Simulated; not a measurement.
**Li3HfC2: what a guessed cell relaxes into**

Aim: relax a trial structure of Li3HfC2 and see where it ends.

Computed with an electronic-structure code (DFT PBE, scalar-relativistic, plane waves, PAW, unless a step's input says otherwise).

## 1. The system as given

It takes space group P6/mmm (No. 191, hexagonal). Conventional cell: a = 4.987 Å, b = 4.987 Å, c = 3.758 Å, α = 90.00°, β = 90.00°, γ = 120.00°. Li (site symmetry mmm) is surrounded by 4 C at 2.37 Å and 4 Li at 2.49 Å. Around Hf (site symmetry 6/mmm) lie 6 C at 2.88 Å and 12 Li at 3.12 Å. Around C (site symmetry -6m2) lie 6 Li at 2.37 Å and 3 Hf at 2.88 Å.

As a file:

```
CELL_PARAMETERS angstrom
4.98668 0.00000 0.00000
-2.49334 4.31859 0.00000
0.00000 0.00000 3.75795
ATOMIC_POSITIONS crystal
Li 0.50000 0.00000 0.50000
Li 0.50000 0.50000 0.50000
Li 0.00000 0.50000 0.50000
Hf 0.00000 0.00000 0.00000
C 0.66667 0.33333 0.00000
C 0.33333 0.66667 0.00000
```

The cell is invented: species swapped into a database cell of NdAl3Ni2 (P6/mmm, No. 191), with Hf on the Nd sites, Li on the Al sites and C on the Ni sites. The dimensions are guesses.

## 2. Probe: one point on a coarse mesh

File input.yaml:

```yaml
crystal:
  lattice:
    - [4.98667923, 0.0, 0.0]
    - [-2.49333962, 4.3185909, 0.0]
    - [0.0, 0.0, 3.75795328]
  atoms:
    - { symbol: Li, position: [0.5, 0.0, 0.5] }
    - { symbol: Li, position: [0.5, 0.5, 0.5] }
    - { symbol: Li, position: [0.0, 0.5, 0.5] }
    - { symbol: Hf, position: [0.0, 0.0, 0.0] }
    - { symbol: C, position: [0.66666667, 0.33333333, 0.0] }
    - { symbol: C, position: [0.33333333, 0.66666667, 0.0] }
basis:
  ecutwfc: 420
kpoints:
  mp_grid: { grid: [6, 6, 4] }
hamiltonian:
  xc: pbe
scf:
  occupations: { method: gaussian, width: 0.1 }
  lower_state_search: "off"
output:
  forces: true
  stress: true
  eigenvalues: true
```

Started as:

```bash
> dft run input.yaml --threads 1 --pin off --max-ram 2048MiB --backend cpu --events-out ev --progress --plain --runs-dir out
```

What it wrote, shortened:

```text
[...]
SCF converged after 7 iterations
Free energy (F): -16831.914122 eV
[...]
E sigma→0 (E₀):  -16831.897247 eV
Entropy (-TS):   -0.033750 eV (-5.625 meV/atom)
Fermi energy:    7.576693 eV
[...]
--- Forces (eV/Å), atoms counted from 1 ---
  atom   1  Li    -0.00000000     0.00000000     0.00000000
  atom   2  Li     0.00000000    -0.00000000     0.00000000
  atom   3  Li    -0.00000000    -0.00000000     0.00000000
  atom   4  Hf    -0.00000000     0.00000000     0.00000000
  atom   5  C      0.00000000    -0.00000000     0.00000000
  atom   6  C     -0.00000000     0.00000000     0.00000000
[...]
--- Stress (GPa, compression-positive) ---
      -17.318597      -0.000000       0.000000
        0.000000     -17.318597       0.000000
        0.000000       0.000000     -14.194458
  P = ⅓ Tr σ = -16.2772 GPa (-162.772 kbar)
--- Band table (eV; the first three rows and the last of 21) ---
  k-point 0: bands = ["-55.1611", "-37.1568", "-37.0766", "-37.0766", "-23.6921", "-23.6921", "-23.6865", "-5.1518", "-5.1518", "-5.1514", "-5.1514", "-5.1402", "-5.1309", "-5.1241", "-2.4184", "0.1011", "5.0590", "5.0590", "5.7775", "6.4735", "7.3652", "7.3652", "8.7329", "9.8944", [...]
[...]
```

Run time: 2.5 s. Hardware: 1 thread of Arm Neoverse V2, shared host; peak memory 0.35 GiB.

The probe gives pressure -16.3 GPa, largest force 0.00 eV/Å, gap on this mesh none (metal). A cheap, loose relaxation comes first.

## 3. Coarse relaxation

input.yaml, as its differences from that of step 2:

```diff
@@ -25 +25,6 @@
   eigenvalues: true
+relax:
+  adjacent_minimum: "off"
+  f_tol: 0.04
+  max_steps: 70
+  cell: { stress_tol: 0.4 }
```

Started as:

```bash
> dft run input.yaml --threads 1 --pin off --max-ram 2048MiB --backend cpu --events-out ev --progress --plain --runs-dir out
```

What it wrote:

```text
Warning: RAYON_NUM_THREADS=1 ignored (pool sized by the plan → 1); use --threads N
Engine: dft, aarch64-unknown-linux-gnu
Pseudopotentials: kind: paw
Pseudopotential: Li, paw, valence charge 3, recommended cutoff 420 eV (normal), Li.paw
Pseudopotential: Hf, paw, valence charge 26, recommended cutoff 420 eV (normal), Hf.paw
Pseudopotential: C, paw, valence charge 4, recommended cutoff 420 eV (normal), C.paw
Functional definition: PBE
  parameter kappa = 0.804
  parameter beta = 0.06672455060314922
  exchange = pbe_x(kappa = kappa, mu = beta*pi^2/3)
  correlation = pbe_c(beta = beta)
Crystal: 6 atoms, lattice volume = 80.929 Å³
Basis set: ecut = 420 eV, 1603 PW (Γ), exchange–correlation on 72×72×54 points (8 copies of the dense FFT grid, shifted against one another)
Bands: 28, of which v1, the nominal top of the filled ones, is band 22 counted from 1 (21 counted from 0)
Symmetry: 24 space group operations
Space group: P6/mmm (ITA 191), of the structure as read, at distance tolerance 4.3e-5 Å
k-points: 21 of 144
Non-local potential: Li, projectors of the file, l = 0: 3, l = 1: 2, l = 2: 1
Non-local potential: Hf, projectors of the file, l = 0: 3, l = 1: 2, l = 2: 2, l = 3: 3
Non-local potential: C, projectors of the file, l = 0: 2, l = 1: 2, l = 2: 1
PAW form: soft (Blöchl's): semilocal exchange-correlation on the pseudo side does not see the compensation charge
PAW one-centre angular grid: Li, 110 points (default); XC on 64 Gauss nodes
PAW one-centre angular grid: Hf, 590 points (default); XC on 64 Gauss nodes
PAW one-centre angular grid: C, 110 points (default); XC on 64 Gauss nodes
Initial density: superposition of atomic densities (neutral atoms: chi_scale 0, normalization atom), corrected by the library's trained network
Initial wavefunctions: pseudopotential atomic-orbital guess
Functional: x = pbe(κ = 0.804, μ = 0.2195149727645171), c = pbe(β = 0.06672455060314922)
SCF iter   1: F=—  HF=-16831.918401 eV  |F-HF|=—  |Δ(HF+E_count)|=         —  Δρ=6.21e-3  dr2=5.32e-2  ethr=1.77e-3  ⟨swp⟩=4.7  Hψ=2093  notcnv=0
preconditioner: auto → Kerker (q_TF=auto, 2.455 Å⁻¹)  [metal: Δε(μ)=0.053 eV  Ē_g=10.526 eV  σ=0.100 eV  W_gap=0.29  n_scr=20 (ndim 8)  ℏωp=22.2 eV  f_vac=0.000  D(μ)=6.00/eV (n_scr^D=70)]
SCF iter   2: F=—  HF=-16831.914860 eV  |F-HF|=—  |Δ(HF+E_count)|=   3.54e-3  Δρ=3.03e-3  dr2=1.11e-2  ethr=1.24e-4  ⟨swp⟩=1.0  Hψ=756  notcnv=0
SCF iter   3: F=—  HF=-16831.914113 eV  |F-HF|=—  |Δ(HF+E_count)|=   7.47e-4  Δρ=5.48e-4  dr2=2.28e-4  ethr=2.58e-5  ⟨swp⟩=1.9  Hψ=606  notcnv=0  defer=1
SCF iter   4: F=—  HF=-16831.914215 eV  |F-HF|=—  |Δ(HF+E_count)|=   1.02e-4  Δρ=2.40e-4  dr2=5.65e-5  ethr=5.29e-7  ⟨swp⟩=2.7  Hψ=1097  notcnv=0  defer=1
SCF iter   5: F=—  HF=-16831.914122 eV  |F-HF|=—  |Δ(HF+E_count)|=   9.28e-5  Δρ=1.01e-4  dr2=9.97e-6  ethr=1.31e-7  ⟨swp⟩=2.3  Hψ=1012  notcnv=0  defer=1
SCF iter   6: F=—  HF=-16831.914123 eV  |F-HF|=—  |Δ(HF+E_count)|=   6.50e-7  Δρ=3.17e-5  dr2=1.47e-6  ethr=2.32e-8  ⟨swp⟩=2.3  Hψ=742  notcnv=0  defer=1
SCF iter   7: F=-16831.914122 eV  HF=-16831.914122 eV  |F-HF|=1.69e-8  |Δ(HF+E_count)|=   5.26e-7  Δρ=5.18e-6  dr2=1.78e-8  ethr=2.33e-10  ⟨swp⟩=6.1  Hψ=2685  notcnv=0
SCF 1 converged in 7 iterations: F = -16831.914122 eV  dr2 = 1.78e-8
relax step   1: F+E_penalty+E_count = -16831.91412237 eV  Δ(F+E_penalty+E_count) = +0.000e0 eV  max|allowed force component| = 1.172e-16 eV/Å  Δτ_max = 0.0000 Å  P = -16.277 GPa  Ω = 80.929 Å³  (7 SCF iters, dr2 threshold 1.00e-7 eV, accepted)
Crystal: 6 atoms, lattice volume = 70.789 Å³
Basis set: ecut = 420 eV, 1339 PW (Γ), exchange–correlation on 72×72×54 points (8 copies of the dense FFT grid, shifted against one another)
Initial density: handed on by an earlier stage of this run
Initial wavefunctions: those handed on with the density
iter 1 solved again at ethr=1.43e-4 eV; its pass at ethr=3.10e-3 eV (dr2=6.16e-2 eV) is discarded
SCF iter   1: F=—  HF=-16832.845504 eV  |F-HF|=—  |Δ(HF+E_count)|=         —  Δρ=7.57e-3  dr2=6.24e-2  ethr=1.43e-4  ⟨swp⟩=1.0  Hψ=2808  notcnv=0
preconditioner: auto → Kerker (q_TF=auto, 2.511 Å⁻¹)  [metal: Δε(μ)=0.039 eV  Ē_g=10.880 eV  σ=0.100 eV  W_gap=0.21  n_scr=20 (ndim 8)  ℏωp=23.8 eV  f_vac=0.000  D(μ)=5.88/eV (n_scr^D=70)]
SCF iter   2: F=—  HF=-16832.835745 eV  |F-HF|=—  |Δ(HF+E_count)|=   9.76e-3  Δρ=3.51e-3  dr2=1.33e-2  ethr=1.43e-4  ⟨swp⟩=1.0  Hψ=588  notcnv=0
SCF iter   3: F=—  HF=-16832.832994 eV  |F-HF|=—  |Δ(HF+E_count)|=   2.75e-3  Δρ=6.95e-4  dr2=4.86e-4  ethr=3.09e-5  ⟨swp⟩=2.0  Hψ=702  notcnv=0
SCF iter   4: F=—  HF=-16832.832957 eV  |F-HF|=—  |Δ(HF+E_count)|=   3.67e-5  Δρ=4.14e-4  dr2=1.22e-4  ethr=1.13e-6  ⟨swp⟩=2.0  Hψ=1013  notcnv=0
SCF iter   5: F=—  HF=-16832.832840 eV  |F-HF|=—  |Δ(HF+E_count)|=   1.17e-4  Δρ=1.55e-4  dr2=2.11e-5  ethr=2.83e-7  ⟨swp⟩=2.1  Hψ=993  notcnv=0
SCF iter   6: F=—  HF=-16832.832839 eV  |F-HF|=—  |Δ(HF+E_count)|=   1.45e-6  Δρ=5.13e-5  dr2=2.18e-6  ethr=4.92e-8  ⟨swp⟩=1.6  Hψ=604  notcnv=0
SCF iter   7: F=-16832.832839 eV  HF=-16832.832839 eV  |F-HF|=3.84e-8  |Δ(HF+E_count)|=   5.37e-9  Δρ=1.12e-5  dr2=6.65e-8  ethr=1.40e-9  ⟨swp⟩=4.6  Hψ=2217  notcnv=0
SCF 2 converged in 7 iterations: F = -16832.832839 eV  dr2 = 6.65e-8
relax step   2: F+E_penalty+E_count = -16832.83283859 eV  Δ(F+E_penalty+E_count) = -9.187e-1 eV  max|allowed force component| = 6.600e-16 eV/Å  Δτ_max = 0.0000 Å  P = -11.122 GPa  Ω = 70.789 Å³  energy of the carried Pulay correction = +8.856e-3 eV  (7 SCF iters, dr2 threshold 6.00e-7 eV, accepted)
Crystal: 6 atoms, lattice volume = 62.131 Å³
Basis set: ecut = 420 eV, 1229 PW (Γ), exchange–correlation on 72×72×54 points (8 copies of the dense FFT grid, shifted against one another)
iter 1 solved again at ethr=1.07e-4 eV; its pass at ethr=3.10e-3 eV (dr2=4.62e-2 eV) is discarded
SCF iter   1: F=—  HF=-16833.254685 eV  |F-HF|=—  |Δ(HF+E_count)|=         —  Δρ=7.96e-3  dr2=4.67e-2  ethr=1.07e-4  ⟨swp⟩=1.6  Hψ=2961  notcnv=0
preconditioner: auto → Kerker (q_TF=auto, 2.566 Å⁻¹)  [metal: Δε(μ)=0.035 eV  Ē_g=11.308 eV  σ=0.100 eV  W_gap=0.19  n_scr=20 (ndim 8)  ℏωp=25.4 eV  f_vac=0.000  D(μ)=5.64/eV (n_scr^D=70)]
SCF iter   2: F=—  HF=-16833.245852 eV  |F-HF|=—  |Δ(HF+E_count)|=   8.83e-3  Δρ=3.97e-3  dr2=1.06e-2  ethr=1.07e-4  ⟨swp⟩=1.0  Hψ=588  notcnv=0
SCF iter   3: F=—  HF=-16833.243621 eV  |F-HF|=—  |Δ(HF+E_count)|=   2.23e-3  Δρ=8.12e-4  dr2=3.52e-4  ethr=2.48e-5  ⟨swp⟩=2.0  Hψ=884  notcnv=0
SCF iter   4: F=—  HF=-16833.242934 eV  |F-HF|=—  |Δ(HF+E_count)|=   6.87e-4  Δρ=5.31e-4  dr2=2.01e-4  ethr=8.19e-7  ⟨swp⟩=2.0  Hψ=1012  notcnv=0
SCF iter   5: F=—  HF=-16833.242914 eV  |F-HF|=—  |Δ(HF+E_count)|=   2.00e-5  Δρ=1.22e-4  dr2=7.29e-6  ethr=4.67e-7  ⟨swp⟩=2.5  Hψ=977  notcnv=0
SCF iter   6: F=—  HF=-16833.242894 eV  |F-HF|=—  |Δ(HF+E_count)|=   2.03e-5  Δρ=3.92e-5  dr2=8.48e-7  ethr=1.70e-8  ⟨swp⟩=2.0  Hψ=1042  notcnv=0
SCF iter   7: F=-16833.242893 eV  HF=-16833.242893 eV  |F-HF|=4.52e-8  |Δ(HF+E_count)|=   1.12e-7  Δρ=7.45e-6  dr2=4.75e-8  ethr=1.40e-9  ⟨swp⟩=5.3  Hψ=2353  notcnv=0
SCF 3 converged in 7 iterations: F = -16833.242893 eV  dr2 = 4.75e-8
relax step   3: F+E_penalty+E_count = -16833.24289335 eV  Δ(F+E_penalty+E_count) = -4.101e-1 eV  max|allowed force component| = 5.181e-16 eV/Å  Δτ_max = 0.0000 Å  P = -1.465 GPa  Ω = 62.131 Å³  energy of the carried Pulay correction = +1.741e-2 eV  (7 SCF iters, dr2 threshold 6.00e-7 eV, accepted)
[... 12 lines left out ...]
relax step   4: F+E_penalty+E_count = -16833.25706546 eV  Δ(F+E_penalty+E_count) = -1.417e-2 eV  max|allowed force component| = 4.071e-16 eV/Å  Δτ_max = 0.0000 Å  P = +0.902 GPa  Ω = 60.777 Å³  energy of the carried Pulay correction = +1.882e-2 eV  (6 SCF iters, dr2 threshold 6.00e-7 eV, accepted)
[... 11 lines left out ...]
relax step   5: F+E_penalty+E_count = -16833.25786523 eV  Δ(F+E_penalty+E_count) = -7.998e-4 eV  max|allowed force component| = 2.961e-16 eV/Å  Δτ_max = 0.0000 Å  P = -0.109 GPa  Ω = 61.409 Å³  energy of the carried Pulay correction = +1.815e-2 eV  (6 SCF iters, dr2 threshold 6.00e-7 eV, accepted)
[... 11 lines left out ...]
relax step   6: F+E_penalty+E_count = -16833.25167798 eV  Δ(F+E_penalty+E_count) = +6.187e-3 eV  max|allowed force component| = 2.961e-16 eV/Å  Δτ_max = 0.0000 Å  P = -0.275 GPa  Ω = 61.409 Å³  stress off target by 4.63e-1 GPa  SCF on the basis re-selected at this cell (its energy is not comparable with the rows above)  (6 SCF iters)
[... 12 lines left out ...]
relax step   7: F+E_penalty+E_count = -16833.25213088 eV  Δ(F+E_penalty+E_count) = -4.529e-4 eV  max|allowed force component| = 2.837e-16 eV/Å  Δτ_max = 0.0000 Å  P = -0.010 GPa  Ω = 61.232 Å³  energy of the carried Pulay correction = +1.912e-4 eV  (6 SCF iters, dr2 threshold 5.36e-7 eV, accepted)
iter 1 solved again at ethr=1.07e-8 eV; its pass at ethr=3.10e-3 eV (dr2=4.59e-6 eV) is discarded
SCF iter   1: F=—  HF=-16833.251939 eV  |F-HF|=—  |Δ(HF+E_count)|=         —  Δρ=1.14e-5  dr2=1.74e-8  ethr=1.07e-8  ⟨swp⟩=3.3  Hψ=3837  notcnv=0
preconditioner: auto → Kerker (q_TF=auto, 2.572 Å⁻¹)  [metal: Δε(μ)=0.041 eV  Ē_g=11.394 eV  σ=0.100 eV  W_gap=0.23  n_scr=20 (ndim 8)  ℏωp=25.6 eV  f_vac=0.000  D(μ)=5.52/eV (n_scr^D=70)]
SCF iter   2: F=—  HF=-16833.251964 eV  |F-HF|=—  |Δ(HF+E_count)|=   2.58e-5  Δρ=6.13e-6  dr2=5.00e-9  ethr=4.05e-11  ⟨swp⟩=2.0  Hψ=1050  notcnv=0
iter 3 did not close the SCF: its close was put off for the readings that it lacked (scf_convergence_deferred on its scf_iter line)
SCF iter   3: F=-16833.251964 eV  HF=-16833.251964 eV  |F-HF|=3.37e-9  |Δ(HF+E_count)|=   1.29e-8  Δρ=3.24e-6  dr2=2.06e-9  ethr=1.16e-11  ⟨swp⟩=2.0  Hψ=857  notcnv=0
iter 4 did not close the SCF: its close was put off for the readings that it lacked (scf_convergence_deferred on its scf_iter line)
SCF iter   4: F=-16833.251964 eV  HF=-16833.251964 eV  |F-HF|=3.27e-11  |Δ(HF+E_count)|=   4.21e-9  Δρ=3.75e-7  dr2=1.03e-10  ethr=4.78e-12  ⟨swp⟩=2.9  Hψ=1033  notcnv=0
iter 5 did not close the SCF: its close was put off for the readings that it lacked (scf_convergence_deferred on its scf_iter line)
SCF iter   5: F=-16833.251964 eV  HF=-16833.251964 eV  |F-HF|=1.82e-11  |Δ(HF+E_count)|=  1.09e-11  Δρ=1.71e-7  dr2=2.77e-11  ethr=1.00e-12  ⟨swp⟩=1.1  Hψ=604  notcnv=0
iter 6 did not close the SCF: its close was put off for the readings that it lacked (scf_convergence_deferred on its scf_iter line)
SCF iter   6: F=-16833.251964 eV  HF=-16833.251964 eV  |F-HF|=0.00e0  |Δ(HF+E_count)|=  7.28e-12  Δρ=4.98e-8  dr2=2.33e-12  ethr=1.00e-12  ⟨swp⟩=1.0  Hψ=588  notcnv=0
SCF iter   7: F=-16833.251964 eV  HF=-16833.251964 eV  |F-HF|=1.09e-11  |Δ(HF+E_count)|=  7.28e-12  Δρ=1.54e-8  dr2=2.48e-13  ethr=1.00e-12  ⟨swp⟩=2.0  Hψ=1428  notcnv=0
SCF 8 converged in 7 iterations: F = -16833.251964 eV  dr2 = 2.48e-13
relax step   8: F+E_penalty+E_count = -16833.25196441 eV  Δ(F+E_penalty+E_count) = +1.665e-4 eV  max|allowed force component| = 3.701e-16 eV/Å  Δτ_max = 0.0000 Å  P = -0.014 GPa  Ω = 61.232 Å³  stress off target by 1.75e-2 GPa  SCF on the basis re-selected at this cell (its energy is not comparable with the rows above)  (7 SCF iters)
basis re-selected at this cell: Δ(F+E_penalty+E_count) = +1.665e-4 eV, ΔP = -0.003 GPa vs the last step (what re-selecting the basis moved, of the pressure what is left beyond the Pulay correction that the steps carried, after the strain that the cell walked since its last selection, with what the two solves' SCF thresholds leave and, on support functions, any second-order correction that the steps lacked; it is no measure of the basis error at this ecutwfc). This SCF's stress stands 1.75e-2 GPa from its target on what of the cell is left free (relax.cell.stress_tol is 4.00e-1 GPa) and its largest allowed force component is 3.70e-16 eV/Å (relax.f_tol is 4.00e-2 eV/Å): within both
SCF converged after 7 iterations
Free energy (F): -16833.251964 eV
Harris-Foulkes:  -16833.251964 eV  (|F-HF|=1.09e-11)
Internal energy: -16833.224373 eV  (E = F + TS)
E sigma→0 (E₀):  -16833.238169 eV
Entropy (-TS):   -0.027591 eV (-4.598 meV/atom)
Fermi energy:    11.025406 eV
--- Per-component energies (eV) ---
  E_band       = -321.847397
  E_kinetic    = 658.421152
  E_local      = -6728.910237  (includes V_loc(G=0)·N_el)
  E_nonlocal   = -1288.949624
  E_hartree    = 3043.432102
  E_xc         = -427.148566
  E_vxc        = -425.297159  (∫ρ·V_xc dr)
  E_paw        = -7186.302418  (= ΣΔE_a)
  E_vpaw       = 1376.024237  (= ΣTr[D̂ρ^β])
  E_aug_tail   = 0.000002  (compensation charges beyond the density's cutoff)
  E_ewald      = -4903.766785
  E_smearing   = -0.027591  (= −TS)
  E_closure    = 0.000000  (closes the sum)
  Σ components = -16833.251964   (vs F -16833.251964, Δ=0.00e0)
--- Forces (eV/Å), atoms counted from 1 ---
  atom   1  Li     0.00000000     0.00000000     0.00000000
  atom   2  Li    -0.00000000     0.00000000     0.00000000
  atom   3  Li     0.00000000     0.00000000     0.00000000
  atom   4  Hf     0.00000000     0.00000000     0.00000000
  atom   5  C      0.00000000    -0.00000000     0.00000000
  atom   6  C      0.00000000     0.00000000    -0.00000000
  max |Σ_I F_I| component: 1.48e-16 eV/Å
--- Stress (GPa, compression-positive) ---
       -0.017513      -0.000000      -0.000000
       -0.000000      -0.017513      -0.000000
       -0.000000      -0.000000      -0.005489
  P = ⅓ Tr σ = -0.0135 GPa (-0.135 kbar)
--- Band table (eV; the first three rows and the last of 21) ---
  k-point 0: bands = ["-50.6589", "-33.8005", "-33.5655", "-33.5655", "-19.3039", "-19.2886", "-19.2886", "-0.6552", "-0.6552", "-0.6428", "-0.6428", "-0.6417", "-0.6291", "-0.5924", "-0.3195", "3.7869", "7.3829", "7.3829", "8.8530", "9.2743", "11.1621", "11.1621", "12.3307", "13.9202", "13.9202", "17.3595", "17.3676", "17.3676"]
  k-point 1: bands = ["-50.6572", "-33.7998", "-33.5648", "-33.5648", "-19.3618", "-19.2824", "-19.2824", "-0.6500", "-0.6500", "-0.6492", "-0.6439", "-0.6439", "-0.6268", "-0.5922", "-0.2934", "4.1050", "7.3199", "7.3199", "7.9181", "10.5995", "11.0427", "11.0427", "11.3468", "12.9105", "12.9105", "17.6209", "18.3168", "18.3168"]
  k-point 2: bands = ["-50.6555", "-33.7991", "-33.5641", "-33.5641", "-19.4190", "-19.2762", "-19.2762", "-0.6554", "-0.6450", "-0.6450", "-0.6447", "-0.6447", "-0.6247", "-0.5921", "-0.2716", "4.5144", "7.2578", "7.2578", "7.5140", "9.3046", "10.8161", "10.8161", "12.4653", "12.4653", "15.0040", "15.7015", "18.3296", "18.3587"]
  k-point 20: bands = ["-50.6552", "-33.6818", "-33.6818", "-33.5650", "-19.4206", "-19.2964", "-19.2964", "-0.6542", "-0.6542", "-0.6528", "-0.6458", "-0.6458", "-0.6030", "-0.5991", "1.7752", "1.7752", "6.5965", "7.9691", "7.9691", "10.6579", "10.6579", "11.0871", "12.8727", "12.8727", "14.2442", "15.8818", "15.9185", "15.9185"]
--- Relaxed structure (6 steps of the walk, 6 accepted, 2 SCFs on fresh bases) ---
  F+E_penalty+E_count = -16833.25196441 eV   max|allowed force component| = 3.701e-16 eV/Å   (the final SCF, on the basis selected at the relaxed cell)
  cell:  # Å, volume = 61.2323 Å³
    - [4.431626324594163, 2.56543533368963e-9, 0.0]
    - [-2.215813164518814, 3.83790097589569, 0.0]
    - [0.0, 0.0, 3.6001775338756445]
  atoms:
    - { symbol: Li, position: [0.5, 0.0, 0.5] }
    - { symbol: Li, position: [0.5, 0.4999999999999999, 0.5] }
    - { symbol: Li, position: [-5.551115123125783e-17, 0.4999999999999999, 0.5] }
    - { symbol: Hf, position: [-1.2009204001623304e-34, 9.554128925323556e-35, 0.0] }
    - { symbol: C, position: [0.6666666666666666, 0.33333333333333326, 0.0] }
    - { symbol: C, position: [0.3333333333333333, 0.6666666666666665, 0.0] }
```

It took 20 s on 1 thread of Arm Neoverse V2, shared host; peak memory 0.37 GiB.

Relaxation path:

```csv
step,energy from step 1 (eV/cell),largest force component (eV/Å),pressure (GPa),volume (Å³)
1,0.0000,0.0000,-16.28,80.93
2,-0.9187,0.0000,-11.12,70.79
3,-1.3288,0.0000,-1.47,62.13
4,-1.3429,0.0000,0.90,60.78
5,-1.3437,0.0000,-0.11,61.41
6,-1.3376,0.0000,-0.27,61.41
7,-1.3380,0.0000,-0.01,61.23
8,-1.3378,0.0000,-0.01,61.23
```

Step 1 is the start. Steps 6, 8 each repeat the geometry before them on a plane-wave basis chosen anew, so the energy can jump there without any move.

|  | before | after | change |
| --- | --- | --- | --- |
| a (Å) | 4.987 | 4.432 | -11.1 % |
| b (Å) | 4.987 | 4.432 | -11.1 % |
| c (Å) | 3.758 | 3.600 | -4.2 % |
| volume (Å³/atom) | 13.49 | 10.21 | -24.3 % |
| shortest distance (Å) | 2.367 | 2.208 | -6.7 % |
| space group (0.01 Å) | P6/mmm | P6/mmm | same |

The run keeps the 24 symmetry operations of the start, so it could not have lowered the symmetry.

(Part 1 of 3 ends here.)
